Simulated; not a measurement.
# TiCO (singlet): wB97M-V, B2PLYP, RKS PBE0, RPA-PBE over vertical spin and charge gaps and displaced geometries, def2-SVP

Aim: run TiCO (singlet) with these functionals over vertical spin and charge gaps and displaced geometries, and hold them against the top wave-function level at the same points.

Computed with an electronic-structure code, Gaussian basis. Level: def2-SVP, all electrons in the functionals, frozen cores in the correlation of double hybrids and RPA.

To be run: wB97M-V, B2PLYP, RKS PBE0, RPA-PBE, at charge 0, singlet; charge 0, triplet; charge 1, doublet; displaced geometry v1; displaced geometry v2 (not every functional at every point).

15 further runs of the same task are left out: 6 that didn't finish, 9 set aside as unsound or not needed. Runs told in other sessions of the task aren't counted.

## Step 1: The geometry

The geometry is a PBE0/def2-TZVP stationary point (not a proven minimum).

3 atoms, charge 0, spin multiplicity 1.

Atoms are counted from 1 here; the program's logs count them from 0.

Bond lengths: Ti1–C2 2.058 Å, Ti1–O3 1.942 Å, C2–O3 1.221 Å. Angles: C2–Ti1–O3 35.4°, Ti1–C2–O3 67.1°, Ti1–O3–C2 77.5°.

No dispersion term is added; wB97M-V holds VV10 nonlocal correlation.

The geometry shown and the zero of energy belong to the point charge 0, singlet. The yardstick, UCCSD(T), and other wave-function levels (R restricted, U unrestricted, valence and pair active spaces) come from earlier runs.

## Step 2: wB97M-V, charge 0, singlet

Contents of in.yaml:

```yaml
crystal:
  periodic: [false, false, false]
  atoms:
    - {symbol: Ti, position_ang: [0.000000, -0.007338, 0.700831]}
    - {symbol: C, position_ang: [0.000000, -0.683643, -1.242411]}
    - {symbol: O, position_ang: [0.000000, 0.535162, -1.164071]}
basis:
  gaussian: {orbitals: def2-SVP}
magnetization: {spin_polarized: true, initial_magnetization: 0}
hamiltonian: {xc: {name: wB97M-V}}
output: {forces: true, orbitals: {seedname: orbitals}}
```

On the command line:

```bash
$ dft run in.yaml --threads 1 --pin off --events-out ev --progress --plain --max-ram 2393MiB
```

What it wrote, shortened:

```text
Functional definition: wB97M-V
  name "wB97M-V"
  cite "Mardirossian & Head-Gordon, J. Chem. Phys. 144, 214110 (2016) doi:10.1063/1.4952647"
  cite "Becke, J. Chem. Phys. 107, 8554 (1997) doi:10.1063/1.475007"
  cite "Vydrov & Van Voorhis, J. Chem. Phys. 133, 244103 (2010) doi:10.1063/1.3521275"
  # Of w^i u^j: cxij and so on, Table III.
[...]
  gx(w, u) = 1 - cx + cx01*u + cx10*w
  gss(w, u) = css00 + css04*u^4 + css10*w + css20*w^2 + css43*w^4*u^3
  gos(w, u) = cos00 + cos10*w + (cos20 + cos21*u)*w^2 + (cos60 + cos61*u)*w^6
[...]
      + integral(e_c_pw_mod_opposite_spin*gos(b97_w_opposite, b97_u_opposite)) + vv10(b, c)
624 factors; integrals over basis functions are off by at most 9.7e-4 eV
118 factors; integrals over basis functions are off by at most 2.6e-4 eV
[...]
mean field -26187.24241435 eV, -962.3634083770 hartree, gradient 2.1e-7 eV, S^2 0.987523; 11 other end points of the search recorded, 0 dependent functions left out
[...]
reference -26187.24246818 eV, -962.3634103553 hartree; 18, 18 occupied and 41, 41 virtual orbitals, 624 factors
Total energy: -26187.24246818 eV, -962.3634103553 hartree
Atom 0 at     0.000000    -0.007338     0.700831 Å, force     0.000000    -0.013035     0.316106 eV/Å
Atom 1 at     0.000000    -0.683643    -1.242411 Å, force    -0.000000    -0.519693    -0.154160 eV/Å
Atom 2 at     0.000000     0.535162    -1.164071 Å, force    -0.000000     0.532728    -0.161946 eV/Å
Dipole moment:     0.007585     0.180013     0.662097 e Å
```

Wall time 2.8 min (1 thread of Arm Neoverse V2, shared host); peak memory 0.31 GiB.

From the report: ⟨S²⟩ of the determinant 0.988 (pure singlet: 0.00). The determinant of wB97M-V (⟨S²⟩ 0.99) is far from a pure spin state, so its energy mixes those of several spin states; that is harmless only where they are near-degenerate.

## Step 3: wB97M-V, charge 0, triplet

Edit in.yaml of step 2 so:

```diff
@@ -8,4 +8,4 @@
   gaussian: {orbitals: def2-SVP}
-magnetization: {spin_polarized: true, initial_magnetization: 0}
+magnetization: {spin_polarized: true, initial_magnetization: 2}
 hamiltonian: {xc: {name: wB97M-V}}
-output: {forces: true, orbitals: {seedname: orbitals}}
+output: {orbitals: {seedname: orbitals}}
```

The command is unchanged.

What it wrote, shortened:

```text
Functional definition: wB97M-V
  name "wB97M-V"
  cite "Mardirossian & Head-Gordon, J. Chem. Phys. 144, 214110 (2016) doi:10.1063/1.4952647"
  cite "Becke, J. Chem. Phys. 107, 8554 (1997) doi:10.1063/1.475007"
  cite "Vydrov & Van Voorhis, J. Chem. Phys. 133, 244103 (2010) doi:10.1063/1.3521275"
  # Of w^i u^j: cxij and so on, Table III.
[...]
  gx(w, u) = 1 - cx + cx01*u + cx10*w
  gss(w, u) = css00 + css04*u^4 + css10*w + css20*w^2 + css43*w^4*u^3
  gos(w, u) = cos00 + cos10*w + (cos20 + cos21*u)*w^2 + (cos60 + cos61*u)*w^6
[...]
      + integral(e_c_pw_mod_opposite_spin*gos(b97_w_opposite, b97_u_opposite)) + vv10(b, c)
624 factors; integrals over basis functions are off by at most 9.7e-4 eV
118 factors; integrals over basis functions are off by at most 2.6e-4 eV
[...]
mean field -26187.51076457 eV, -962.3732700656 hartree, gradient 3.3e-6 eV, S^2 2.215307; 5 other end points of the search recorded, 0 dependent functions left out
reference -26187.51082190 eV, -962.3732721725 hartree; 19, 17 occupied and 40, 42 virtual orbitals, 624 factors
Total energy: -26187.51082190 eV, -962.3732721725 hartree
```

It took 73 s on 1 thread of Arm Neoverse V2, shared host; peak memory 0.31 GiB.

From the report: ⟨S²⟩ of the determinant 2.215 (pure triplet: 2.00).

From charge 0, singlet: -0.268 eV.

## Step 4: wB97M-V, charge 1, doublet

Edit in.yaml of step 3 so:

```diff
@@ -8,3 +8,4 @@
   gaussian: {orbitals: def2-SVP}
-magnetization: {spin_polarized: true, initial_magnetization: 2}
+total_charge: 1
+magnetization: {spin_polarized: true, initial_magnetization: 1}
 hamiltonian: {xc: {name: wB97M-V}}
```

Launched as before.

What it wrote, shortened:

```text
Functional definition: wB97M-V
  name "wB97M-V"
  cite "Mardirossian & Head-Gordon, J. Chem. Phys. 144, 214110 (2016) doi:10.1063/1.4952647"
  cite "Becke, J. Chem. Phys. 107, 8554 (1997) doi:10.1063/1.475007"
  cite "Vydrov & Van Voorhis, J. Chem. Phys. 133, 244103 (2010) doi:10.1063/1.3521275"
  # Of w^i u^j: cxij and so on, Table III.
[...]
  gx(w, u) = 1 - cx + cx01*u + cx10*w
  gss(w, u) = css00 + css04*u^4 + css10*w + css20*w^2 + css43*w^4*u^3
  gos(w, u) = cos00 + cos10*w + (cos20 + cos21*u)*w^2 + (cos60 + cos61*u)*w^6
[...]
      + integral(e_c_pw_mod_opposite_spin*gos(b97_w_opposite, b97_u_opposite)) + vv10(b, c)
624 factors; integrals over basis functions are off by at most 9.7e-4 eV
118 factors; integrals over basis functions are off by at most 2.6e-4 eV
[...]
mean field -26181.22136212 eV, -962.1421387888 hartree, gradient 4.2e-6 eV, S^2 1.337093; 14 other end points of the search recorded, 0 dependent functions left out
reference -26181.22143877 eV, -962.1421416056 hartree; 18, 17 occupied and 41, 42 virtual orbitals, 624 factors
Total energy: -26181.22143877 eV, -962.1421416056 hartree
```

Run time: 3.3 min. Hardware: 1 thread of Arm Neoverse V2, shared host; peak memory 0.32 GiB.

From the report: ⟨S²⟩ of the determinant 1.337 (pure doublet: 0.75). The determinant of wB97M-V (⟨S²⟩ 1.34) is far from a pure spin state, so its energy mixes those of several spin states; that is harmless only where they are near-degenerate.

From charge 0, singlet: +6.021 eV.

## Step 5: wB97M-V, displaced geometry v1

Contents of in.yaml:

```yaml
crystal:
  periodic: [false, false, false]
  atoms:
    - {symbol: Ti, position_ang: [-0.009806, -0.013885, 0.713933]}
    - {symbol: C, position_ang: [-0.010639, -0.706332, -1.240462]}
    - {symbol: O, position_ang: [0.037325, 0.571783, -1.204735]}
basis:
  gaussian: {orbitals: def2-SVP}
magnetization: {spin_polarized: true, initial_magnetization: 0}
hamiltonian: {xc: {name: wB97M-V}}
output: {orbitals: {seedname: orbitals}}
```

The command is unchanged.

What it wrote, shortened:

```text
Functional definition: wB97M-V
  name "wB97M-V"
  cite "Mardirossian & Head-Gordon, J. Chem. Phys. 144, 214110 (2016) doi:10.1063/1.4952647"
  cite "Becke, J. Chem. Phys. 107, 8554 (1997) doi:10.1063/1.475007"
  cite "Vydrov & Van Voorhis, J. Chem. Phys. 133, 244103 (2010) doi:10.1063/1.3521275"
  # Of w^i u^j: cxij and so on, Table III.
[...]
  gx(w, u) = 1 - cx + cx01*u + cx10*w
  gss(w, u) = css00 + css04*u^4 + css10*w + css20*w^2 + css43*w^4*u^3
  gos(w, u) = cos00 + cos10*w + (cos20 + cos21*u)*w^2 + (cos60 + cos61*u)*w^6
[...]
      + integral(e_c_pw_mod_opposite_spin*gos(b97_w_opposite, b97_u_opposite)) + vv10(b, c)
624 factors; integrals over basis functions are off by at most 1.2e-3 eV
118 factors; integrals over basis functions are off by at most 2.6e-4 eV
[...]
mean field -26187.15542139 eV, -962.3602114445 hartree, gradient 9.4e-6 eV, S^2 1.146370; 11 other end points of the search recorded, 0 dependent functions left out
reference -26187.15547482 eV, -962.3602134080 hartree; 18, 18 occupied and 41, 41 virtual orbitals, 624 factors
Total energy: -26187.15547482 eV, -962.3602134080 hartree
```

Wall time 2.7 min (1 thread of Arm Neoverse V2, shared host); peak memory 0.31 GiB.

From the report: ⟨S²⟩ of the determinant 1.146 (pure singlet: 0.00). The determinant of wB97M-V (⟨S²⟩ 1.15) is far from a pure spin state, so its energy mixes those of several spin states; that is harmless only where they are near-degenerate.

From charge 0, singlet: +0.087 eV.

## Step 6: wB97M-V, displaced geometry v2

Contents of in.yaml:

```yaml
crystal:
  periodic: [false, false, false]
  atoms:
    - {symbol: Ti, position_ang: [0.044707, -0.003592, 0.698276]}
    - {symbol: C, position_ang: [-0.120167, -0.671523, -1.233372]}
    - {symbol: O, position_ang: [-0.043546, 0.514858, -1.163213]}
basis:
  gaussian: {orbitals: def2-SVP}
magnetization: {spin_polarized: true, initial_magnetization: 0}
hamiltonian: {xc: {name: wB97M-V}}
output: {forces: true, orbitals: {seedname: orbitals}}
```

The command is unchanged.

What it wrote, shortened:

```text
Functional definition: wB97M-V
  name "wB97M-V"
  cite "Mardirossian & Head-Gordon, J. Chem. Phys. 144, 214110 (2016) doi:10.1063/1.4952647"
  cite "Becke, J. Chem. Phys. 107, 8554 (1997) doi:10.1063/1.475007"
  cite "Vydrov & Van Voorhis, J. Chem. Phys. 133, 244103 (2010) doi:10.1063/1.3521275"
  # Of w^i u^j: cxij and so on, Table III.
[...]
  gx(w, u) = 1 - cx + cx01*u + cx10*w
  gss(w, u) = css00 + css04*u^4 + css10*w + css20*w^2 + css43*w^4*u^3
  gos(w, u) = cos00 + cos10*w + (cos20 + cos21*u)*w^2 + (cos60 + cos61*u)*w^6
[...]
      + integral(e_c_pw_mod_opposite_spin*gos(b97_w_opposite, b97_u_opposite)) + vv10(b, c)
624 factors; integrals over basis functions are off by at most 1.0e-3 eV
118 factors; integrals over basis functions are off by at most 2.6e-4 eV
[...]
mean field -26187.19162579 eV, -962.3615419318 hartree, gradient 2.2e-7 eV, S^2 0.943528; 11 other end points of the search recorded, 0 dependent functions left out
[...]
reference -26187.19167921 eV, -962.3615438950 hartree; 18, 18 occupied and 41, 41 virtual orbitals, 624 factors
Total energy: -26187.19167921 eV, -962.3615438950 hartree
Atom 0 at     0.044707    -0.003592     0.698276 Å, force     0.048029    -0.019746     0.765169 eV/Å
Atom 1 at    -0.120167    -0.671523    -1.233372 Å, force    -0.197754    -2.759733    -0.466601 eV/Å
Atom 2 at    -0.043546     0.514858    -1.163213 Å, force     0.149725     2.779479    -0.298568 eV/Å
Dipole moment:     0.059068     0.188304     0.599049 e Å
```

Run time: 2.7 min. Hardware: 1 thread of Arm Neoverse V2, shared host; peak memory 0.31 GiB.

From the report: ⟨S²⟩ of the determinant 0.944 (pure singlet: 0.00). The determinant of wB97M-V (⟨S²⟩ 0.94) is far from a pure spin state, so its energy mixes those of several spin states; that is harmless only where they are near-degenerate.

From charge 0, singlet: +0.051 eV.

## Step 7: B2PLYP, charge 0, singlet

Contents of in.yaml:

```yaml
crystal:
  periodic: [false, false, false]
  atoms:
    - {symbol: Ti, position_ang: [0.000000, -0.007338, 0.700831]}
    - {symbol: C, position_ang: [0.000000, -0.683643, -1.242411]}
    - {symbol: O, position_ang: [0.000000, 0.535162, -1.164071]}
basis:
  gaussian: {orbitals: def2-SVP}
magnetization: {spin_polarized: true, initial_magnetization: 0}
hamiltonian: {xc: {name: B2PLYP}}
correlation: {electrons: outside_noble_gas}
```

Same command.

What it wrote, shortened:

```text
Functional definition: B2PLYP
  name "B2PLYP"
  cite "Grimme, J. Chem. Phys. 124, 034108 (2006) doi:10.1063/1.2148954"
  cite "Becke, Phys. Rev. A 38, 3098 (1988) doi:10.1103/PhysRevA.38.3098"
  cite "Lee, Yang & Parr, Phys. Rev. B 37, 785 (1988) doi:10.1103/PhysRevB.37.785"
[...]
624 factors; integrals over basis functions are off by at most 9.7e-4 eV
[...]
mean field -26176.60876169 eV, -961.9726288494 hartree, gradient 1.2e-8 eV, S^2 1.611278; 21 other end points of the search recorded, 0 dependent functions left out
11 core orbitals not correlated: weight in the atoms' cores, before any rotation towards them, 0.979 or more for the frozen orbitals, at most 0.019 for the correlated occupied ones
reference -26176.60888896 eV, -961.9726335266 hartree; 7, 7 occupied and 41, 41 virtual orbitals, 624 factors
second order -11.40999005 eV of doubles, -0.00000000 eV of singles
Total energy: -26179.68958628 eV, -962.0858470648 hartree
```

It took 89 s on 1 thread of Arm Neoverse V2, shared host.

From the report: ⟨S²⟩ of the determinant 1.611 (pure singlet: 0.00). The determinant of B2PLYP (⟨S²⟩ 1.61) is far from a pure spin state, so its energy mixes those of several spin states; that is harmless only where they are near-degenerate.

## Step 8: B2PLYP, charge 0, triplet

Edit in.yaml of step 7 so:

```diff
@@ -8,3 +8,3 @@
   gaussian: {orbitals: def2-SVP}
-magnetization: {spin_polarized: true, initial_magnetization: 0}
+magnetization: {spin_polarized: true, initial_magnetization: 2}
 hamiltonian: {xc: {name: B2PLYP}}
```

Same command.

What it wrote, shortened:

```text
Functional definition: B2PLYP
  name "B2PLYP"
  cite "Grimme, J. Chem. Phys. 124, 034108 (2006) doi:10.1063/1.2148954"
  cite "Becke, Phys. Rev. A 38, 3098 (1988) doi:10.1103/PhysRevA.38.3098"
  cite "Lee, Yang & Parr, Phys. Rev. B 37, 785 (1988) doi:10.1103/PhysRevB.37.785"
[...]
624 factors; integrals over basis functions are off by at most 9.7e-4 eV
[...]
mean field -26176.96619715 eV, -961.9857643602 hartree, gradient 1.8e-6 eV, S^2 2.575353; 15 other end points of the search recorded, 0 dependent functions left out
11 core orbitals not correlated: weight in the atoms' cores, before any rotation towards them, 0.978 or more for the frozen orbitals, at most 0.020 for the correlated occupied ones
reference -26176.96633301 eV, -961.9857693531 hartree; 8, 6 occupied and 40, 42 virtual orbitals, 624 factors
second order -11.35485368 eV of doubles, -0.00000000 eV of singles
Total energy: -26180.03214350 eV, -962.0984358106 hartree
```

Run time: 51 s. Hardware: 1 thread of Arm Neoverse V2, shared host.

From the report: ⟨S²⟩ of the determinant 2.575 (pure triplet: 2.00). The determinant of B2PLYP (⟨S²⟩ 2.58) is far from a pure spin state, so its energy mixes those of several spin states; that is harmless only where they are near-degenerate.

From charge 0, singlet: -0.343 eV.

## Step 9: B2PLYP, charge 1, doublet

Edit in.yaml of step 8 so:

```diff
@@ -8,3 +8,4 @@
   gaussian: {orbitals: def2-SVP}
-magnetization: {spin_polarized: true, initial_magnetization: 2}
+total_charge: 1
+magnetization: {spin_polarized: true, initial_magnetization: 1}
 hamiltonian: {xc: {name: B2PLYP}}
```

Same command.

What it wrote, shortened:

```text
Functional definition: B2PLYP
  name "B2PLYP"
  cite "Grimme, J. Chem. Phys. 124, 034108 (2006) doi:10.1063/1.2148954"
  cite "Becke, Phys. Rev. A 38, 3098 (1988) doi:10.1103/PhysRevA.38.3098"
  cite "Lee, Yang & Parr, Phys. Rev. B 37, 785 (1988) doi:10.1103/PhysRevB.37.785"
[...]
624 factors; integrals over basis functions are off by at most 9.7e-4 eV
[...]
mean field -26170.77701921 eV, -961.7583162660 hartree, gradient 8.9e-6 eV, S^2 1.556061; 16 other end points of the search recorded, 0 dependent functions left out
11 core orbitals not correlated: weight in the atoms' cores, before any rotation towards them, 0.983 or more for the frozen orbitals, at most 0.016 for the correlated occupied ones
reference -26170.77716909 eV, -961.7583217743 hartree; 7, 6 occupied and 41, 42 virtual orbitals, 624 factors
second order -11.26129382 eV of doubles, -0.00000000 eV of singles
Total energy: -26173.81771842 eV, -961.8700599013 hartree
```

Run time: 62 s. Hardware: 1 thread of Arm Neoverse V2, shared host.

From the report: ⟨S²⟩ of the determinant 1.556 (pure doublet: 0.75). The determinant of B2PLYP (⟨S²⟩ 1.56) is far from a pure spin state, so its energy mixes those of several spin states; that is harmless only where they are near-degenerate.

From charge 0, singlet: +5.872 eV.

## Step 10: B2PLYP, displaced geometry v1

Contents of in.yaml:

```yaml
crystal:
  periodic: [false, false, false]
  atoms:
    - {symbol: Ti, position_ang: [-0.009806, -0.013885, 0.713933]}
    - {symbol: C, position_ang: [-0.010639, -0.706332, -1.240462]}
    - {symbol: O, position_ang: [0.037325, 0.571783, -1.204735]}
basis:
  gaussian: {orbitals: def2-SVP}
magnetization: {spin_polarized: true, initial_magnetization: 0}
hamiltonian: {xc: {name: B2PLYP}}
correlation: {electrons: outside_noble_gas}
```

The command is unchanged.

What it wrote, shortened:

```text
Functional definition: B2PLYP
  name "B2PLYP"
  cite "Grimme, J. Chem. Phys. 124, 034108 (2006) doi:10.1063/1.2148954"
  cite "Becke, Phys. Rev. A 38, 3098 (1988) doi:10.1103/PhysRevA.38.3098"
  cite "Lee, Yang & Parr, Phys. Rev. B 37, 785 (1988) doi:10.1103/PhysRevB.37.785"
[...]
624 factors; integrals over basis functions are off by at most 1.2e-3 eV
[...]
mean field -26176.54386643 eV, -961.9702439926 hartree, gradient 1.6e-6 eV, S^2 1.625193; 23 other end points of the search recorded, 0 dependent functions left out
11 core orbitals not correlated: weight in the atoms' cores, before any rotation towards them, 0.988 or more for the frozen orbitals, at most 0.011 for the correlated occupied ones
reference -26176.54399552 eV, -961.9702487367 hartree; 7, 7 occupied and 41, 41 virtual orbitals, 624 factors
second order -11.62651484 eV of doubles, -0.00000000 eV of singles
Total energy: -26179.68315453 eV, -962.0856107023 hartree
```

It took 91 s on 1 thread of Arm Neoverse V2, shared host.

From the report: ⟨S²⟩ of the determinant 1.625 (pure singlet: 0.00). The determinant of B2PLYP (⟨S²⟩ 1.63) is far from a pure spin state, so its energy mixes those of several spin states; that is harmless only where they are near-degenerate.

From charge 0, singlet: +0.006 eV.

## Step 11: B2PLYP, displaced geometry v2

Contents of in.yaml:

```yaml
crystal:
  periodic: [false, false, false]
  atoms:
    - {symbol: Ti, position_ang: [0.044707, -0.003592, 0.698276]}
    - {symbol: C, position_ang: [-0.120167, -0.671523, -1.233372]}
    - {symbol: O, position_ang: [-0.043546, 0.514858, -1.163213]}
basis:
  gaussian: {orbitals: def2-SVP}
magnetization: {spin_polarized: true, initial_magnetization: 0}
hamiltonian: {xc: {name: B2PLYP}}
correlation: {electrons: outside_noble_gas}
```

The command is unchanged.

What it wrote, shortened:

```text
Functional definition: B2PLYP
  name "B2PLYP"
  cite "Grimme, J. Chem. Phys. 124, 034108 (2006) doi:10.1063/1.2148954"
  cite "Becke, Phys. Rev. A 38, 3098 (1988) doi:10.1103/PhysRevA.38.3098"
  cite "Lee, Yang & Parr, Phys. Rev. B 37, 785 (1988) doi:10.1103/PhysRevB.37.785"
[...]
624 factors; integrals over basis functions are off by at most 1.0e-3 eV
[...]
mean field -26176.56960034 eV, -961.9711896965 hartree, gradient 1.1e-8 eV, S^2 1.608146; 22 other end points of the search recorded, 0 dependent functions left out
11 core orbitals not correlated: weight in the atoms' cores, before any rotation towards them, 0.976 or more for the frozen orbitals, at most 0.022 for the correlated occupied ones
reference -26176.56972701 eV, -961.9711943514 hartree; 7, 7 occupied and 41, 41 virtual orbitals, 624 factors
second order -11.29418264 eV of doubles, -0.00000000 eV of singles
Total energy: -26179.61915632 eV, -962.0832588117 hartree
```

Run time: 93 s. Hardware: 1 thread of Arm Neoverse V2, shared host.

From the report: ⟨S²⟩ of the determinant 1.608 (pure singlet: 0.00). The determinant of B2PLYP (⟨S²⟩ 1.61) is far from a pure spin state, so its energy mixes those of several spin states; that is harmless only where they are near-degenerate.

From charge 0, singlet: +0.070 eV.

## Step 12: RKS PBE0, charge 0, singlet

Contents of in.yaml:

```yaml
crystal:
  periodic: [false, false, false]
  atoms:
    - {symbol: Ti, position_ang: [0.000000, -0.007338, 0.700831]}
    - {symbol: C, position_ang: [0.000000, -0.683643, -1.242411]}
    - {symbol: O, position_ang: [0.000000, 0.535162, -1.164071]}
basis:
  gaussian: {orbitals: def2-SVP}
hamiltonian: {xc: {name: PBE0}}
```

The command is unchanged.

What it wrote, shortened:

```text
Functional definition: PBE0
  name "PBE0"
  cite "Adamo & Barone, J. Chem. Phys. 110, 6158 (1999) doi:10.1063/1.478522"
  cite "Perdew, Burke & Ernzerhof, Phys. Rev. Lett. 77, 3865 (1996) doi:10.1103/PhysRevLett.77.3865"
  parent pbe
[...]
624 factors; integrals over basis functions are off by at most 9.7e-4 eV
[...]
mean field -26180.16321139 eV, -962.1032524667 hartree, gradient 5.9e-6 eV, S^2 0.000000; 4 other end points of the search recorded, 0 dependent functions left out
reference -26180.16324787 eV, -962.1032538073 hartree; 18, 18 occupied and 41, 41 virtual orbitals, 624 factors
Total energy: -26180.16324787 eV, -962.1032538073 hartree
```

It took 6 s on 1 thread of Arm Neoverse V2, shared host.

## Step 13: RKS PBE0, displaced geometry v1

Contents of in.yaml:

```yaml
crystal:
  periodic: [false, false, false]
  atoms:
    - {symbol: Ti, position_ang: [-0.009806, -0.013885, 0.713933]}
    - {symbol: C, position_ang: [-0.010639, -0.706332, -1.240462]}
    - {symbol: O, position_ang: [0.037325, 0.571783, -1.204735]}
basis:
  gaussian: {orbitals: def2-SVP}
hamiltonian: {xc: {name: PBE0}}
```

Launched as before.

What it wrote, shortened:

```text
Functional definition: PBE0
  name "PBE0"
  cite "Adamo & Barone, J. Chem. Phys. 110, 6158 (1999) doi:10.1063/1.478522"
  cite "Perdew, Burke & Ernzerhof, Phys. Rev. Lett. 77, 3865 (1996) doi:10.1103/PhysRevLett.77.3865"
  parent pbe
[...]
624 factors; integrals over basis functions are off by at most 1.2e-3 eV
[...]
mean field -26180.02769959 eV, -962.0982724999 hartree, gradient 7.7e-6 eV, S^2 0.000000; 4 other end points of the search recorded, 0 dependent functions left out
reference -26180.02773670 eV, -962.0982738634 hartree; 18, 18 occupied and 41, 41 virtual orbitals, 624 factors
Total energy: -26180.02773670 eV, -962.0982738634 hartree
```

Run time: 6.5 s. Hardware: 1 thread of Arm Neoverse V2, shared host.

From charge 0, singlet: +0.136 eV.

(Part 1 of 2 ends here.)
